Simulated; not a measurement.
# NiO2: scans of the energy surface

Aim: for NiO2, break the symmetry and see whether a relaxation comes back.

Method: DFT PBEsol, scalar-relativistic, plane waves, PAW.

## Step 1: Starting point

The structure is cubic, space group Fd-3m (No. 227). The conventional cell has a = 7.861 Å, b = 7.861 Å, c = 7.861 Å, α = 90.00°, β = 90.00°, γ = 90.00°. Ni (site symmetry -3m) has 6 O at 1.86 Å in its first shell of neighbours. O (site symmetry 3m) is surrounded by 3 Ni at 1.86 Å.

Coordinates:

```xyz
12
Lattice="0.0000 3.9304 3.9304 3.9304 0.0000 3.9304 3.9304 3.9304 0.0000" Properties=species:S:1:pos:R:3 pbc="T T T"
Ni    4.9131    4.9131    4.9131
Ni    2.9478    2.9478    4.9131
Ni    2.9478    4.9131    2.9478
Ni    4.9131    2.9478    2.9478
O     6.7670    5.0244    5.0244
O     6.7670    6.7670    6.7670
O     3.0591    4.8018    4.8018
O     4.8018    4.8018    3.0591
O     3.0591    3.0591    3.0591
O     4.8018    3.0591    4.8018
O     5.0244    5.0244    6.7670
O     5.0244    6.7670    5.0244
```

It goes back to an entry of the Materials Project, which need not be the stable form.

This cell was relaxed beforehand with the same method: volume 10.12 Å³/atom, gap on the mesh 1.16 eV.

## Step 2: The reference: the undisturbed cell on the scan's mesh

Input file input.yaml:

```yaml
crystal:
  lattice:
    - [0.0, 3.9304490342, 3.9304490342]
    - [3.9304490342, 0.0, 3.9304490342]
    - [3.9304490342, 3.9304490342, 0.0]
  atoms:
    - { symbol: Ni, position: [0.625, 0.625, 0.625] }
    - { symbol: Ni, position: [0.625, 0.625, 0.125] }
    - { symbol: Ni, position: [0.625, 0.125, 0.625] }
    - { symbol: Ni, position: [0.125, 0.625, 0.625] }
    - { symbol: O, position: [0.4174801637, 0.8608399454, 0.8608399454] }
    - { symbol: O, position: [0.8608399454, 0.8608399454, 0.8608399454] }
    - { symbol: O, position: [0.8325198363, 0.3891600546, 0.3891600546] }
    - { symbol: O, position: [0.3891600546, 0.3891600546, 0.8325198363] }
    - { symbol: O, position: [0.3891600546, 0.3891600546, 0.3891600546] }
    - { symbol: O, position: [0.3891600546, 0.8325198363, 0.3891600546] }
    - { symbol: O, position: [0.8608399454, 0.8608399454, 0.4174801637] }
    - { symbol: O, position: [0.8608399454, 0.4174801637, 0.8608399454] }
basis:
  ecutwfc: 420
kpoints:
  mp_grid: { grid: [6, 6, 6] }
hamiltonian:
  xc: pbesol
scf:
  occupations: { method: gaussian, width: 0.05 }
output:
  forces: true
  stress: true
  eigenvalues: true
```

Launch:

```bash
> dft run input.yaml --threads 2 --pin off --max-ram 5120MiB --backend cpu --events-out ev --progress --plain --runs-dir out
```

Output, shortened:

```text
Warning: RAYON_NUM_THREADS=2 ignored (pool sized by the plan → 2); use --threads N
[...]
Pseudopotentials: kind: paw
Pseudopotential: Ni, paw, valence charge 18, recommended cutoff 420 eV (normal), Ni.paw
Pseudopotential: O, paw, valence charge 6, recommended cutoff 420 eV (normal), O.paw
Functional definition: PBEsol
[...]
Crystal: 12 atoms, lattice volume = 121.439 Å³
Basis set: ecut = 420 eV, 2421 PW (Γ), exchange–correlation on 80×80×80 points (8 copies of the dense FFT grid, shifted against one another)
Bands: 72, of which v1, the nominal top of the filled ones, is band 60 counted from 1 (59 counted from 0)
Symmetry: 48 space group operations
Space group: Fd-3m (ITA 227), of the structure as read, at distance tolerance 5.0e-5 Å
[...]
E sigma→0 (E₀):  -27695.273028 eV
Fermi energy:    8.033830 eV
[...]
--- Forces (eV/Å), atoms counted from 1 ---
  atom   1  Ni     0.00000000    -0.00000000     0.00000000
  atom   2  Ni     0.00000000    -0.00000000     0.00000000
  atom   3  Ni     0.00000000     0.00000000    -0.00000000
  atom   4  Ni     0.00000000     0.00000000     0.00000000
  atom   5  O      0.00075724    -0.00075724    -0.00075724
  atom   6  O      0.00075724     0.00075724     0.00075724
  atom   7  O     -0.00075724     0.00075724     0.00075724
  atom   8  O      0.00075724     0.00075724    -0.00075724
[...]
--- Stress (GPa, compression-positive) ---
       -0.014858       0.000000      -0.000000
       -0.000000      -0.014858       0.000000
        0.000000       0.000000      -0.014858
  P = ⅓ Tr σ = -0.0149 GPa (-0.149 kbar)
--- Band table (eV; the first three rows and the last of 16) ---
[...]
```

Wall time 4.5 s (2 threads of Arm Neoverse V2, shared host); peak memory 0.47 GiB.

The reference gives a free energy of -27695.2730 eV, pressure -0.01 GPa, largest force 0.001 eV/Å and gap on the mesh 1.16 eV.

## Step 3: The disturbance

Atom 11 moved 0.45 Å. Displacements in the unstrained cell, with the mean shift removed:

```tsv
atom	ux (Å)	uy (Å)	uz (Å)
Ni1	-0.023	-0.006	-0.029
Ni2	-0.023	-0.006	-0.029
Ni3	-0.023	-0.006	-0.029
Ni4	-0.023	-0.006	-0.029
O5	-0.023	-0.006	-0.029
O6	-0.023	-0.006	-0.029
O7	-0.023	-0.006	-0.029
O8	-0.023	-0.006	-0.029
O9	-0.023	-0.006	-0.029
O10	-0.023	-0.006	-0.029
O11	0.257	0.067	0.316
O12	-0.023	-0.006	-0.029
```

## Step 4: Single point of the disturbed structure

Input file input.yaml:

```yaml
crystal:
  lattice:
    - [0.0, 3.9304490342, 3.9304490342]
    - [3.9304490342, 0.0, 3.9304490342]
    - [3.9304490342, 3.9304490342, 0.0]
  atoms:
    - { symbol: Ni, position: [0.6235463931, 0.619147061, 0.6249138882] }
    - { symbol: Ni, position: [0.6235463931, 0.619147061, 0.1249138882] }
    - { symbol: Ni, position: [0.6235463931, 0.119147061, 0.6249138882] }
    - { symbol: Ni, position: [0.1235463931, 0.619147061, 0.6249138882] }
    - { symbol: O, position: [0.4160265568, 0.8549870065, 0.8607538337] }
    - { symbol: O, position: [0.8593863385, 0.8549870065, 0.8607538337] }
    - { symbol: O, position: [0.8310662294, 0.3833071156, 0.3890739428] }
    - { symbol: O, position: [0.3877064477, 0.3833071156, 0.8324337245] }
    - { symbol: O, position: [0.3877064477, 0.3833071156, 0.3890739428] }
    - { symbol: O, position: [0.3877064477, 0.8266668973, 0.3890739428] }
    - { symbol: O, position: [0.8768296215, 0.9252222741, 0.4184273932] }
    - { symbol: O, position: [0.8593863385, 0.4116272248, 0.8607538337] }
basis:
  ecutwfc: 420
kpoints:
  mp_grid: { grid: [6, 6, 6] }
hamiltonian:
  xc: pbesol
scf:
  occupations: { method: gaussian, width: 0.05 }
output:
  forces: true
  stress: true
  eigenvalues: true
  write_density: true
  write_potential: true
  elf: true
  volumetric_format: npy
```

Launch:

```bash
> dft run input.yaml --threads 2 --pin off --max-ram 5120MiB --backend cpu --events-out ev --progress --plain --runs-dir out
```

Output, shortened:

```text
Warning: RAYON_NUM_THREADS=2 ignored (pool sized by the plan → 2); use --threads N
[...]
[... 4 set-up lines as earlier in the session ...]
[...]
Crystal: 12 atoms, lattice volume = 121.439 Å³
[...]
  atom   5  O     -0.29822389     0.01528768     0.04728878
  atom   6  O      0.41123443     0.52479081    -0.11696422
  atom   7  O      0.61041710    -0.05153293     0.45361314
  atom   8  O      0.14199058    -0.03522925    -0.27771269
[...]
--- Stress (GPa, compression-positive) ---
       13.546987      -0.283726      -0.958976
       -0.283732       2.692589       0.485041
       -0.958971       0.485043      -2.122253
  P = ⅓ Tr σ = 4.7058 GPa (47.058 kbar)
--- Band table (eV; the first three rows and the last of 112) ---
[...]
```

Run time: 83 s. Hardware: 2 threads of Arm Neoverse V2, shared host; peak memory 0.87 GiB.

Density in a lattice plane of the grid's cell (edges 5.56 and 5.56 Å, at 0.383 of the third edge), which holds O.

Ten even steps from '0' (0.02 e/Å³) to '9' (7.11 e/Å³):
```
000000123210000000245420
000000147742000000258852
100000147984100000147984
200000025886310000013564
100000002455310000001122
000000000122110000000000
000000000000000000000000
000000000000000000000000
000000011000000001110000
000000123210000012332100
000000146752000012576410
000000148985200002589841
000000025886310001268852
000000001354210000124542
000000000011100000001111
000000000000000000000000
000000000000000000000000
000000000000000000000000
000000000000000000000000
000000000000000000121100
```
Columns run along the first of these edges and rows up along the second, over one cell in 24 and 20 even steps from the bottom left corner. Atoms in the plane (fractional): O at (0.83, 0.39), O at (0.39, 0.83), O at (0.39, 0.39).

ELF in the same plane.

Ten even steps from '0' (0.01) to '9' (0.88):
```
310147999997300147998887
731036998899620137986688
852115886568852015887579
963112687557873112588889
863111268878874111147899
642111124688863111113567
321011111245532111111123
000012222111111122321100
000024676531101246765310
000147898875211368889862
300047997678521268767887
720027997457851158854799
951015899767873126875799
973001689998974113688899
973000158999874111258999
642000002567642111113567
210000000012211011111122
000001210000000011221000
000025675310000124665320
000147999862000147899863
```
Columns run along the first of these edges and rows up along the second, over one cell in 24 and 20 even steps from the bottom left corner. Atoms in the plane (fractional): O at (0.83, 0.39), O at (0.39, 0.83), O at (0.39, 0.39).

Both are smooth fields of the valence electrons: close to the nuclei they are not physical.

Outside the cores ELF peaks at 0.89 beside O, off the lines to its neighbours, 0.6 Å from O; 0.85 in the shell around O, 0.6 Å from O; 0.84 on the O–Ni line, 0.6 Å from O.

(Continued in part 2 of 3.)
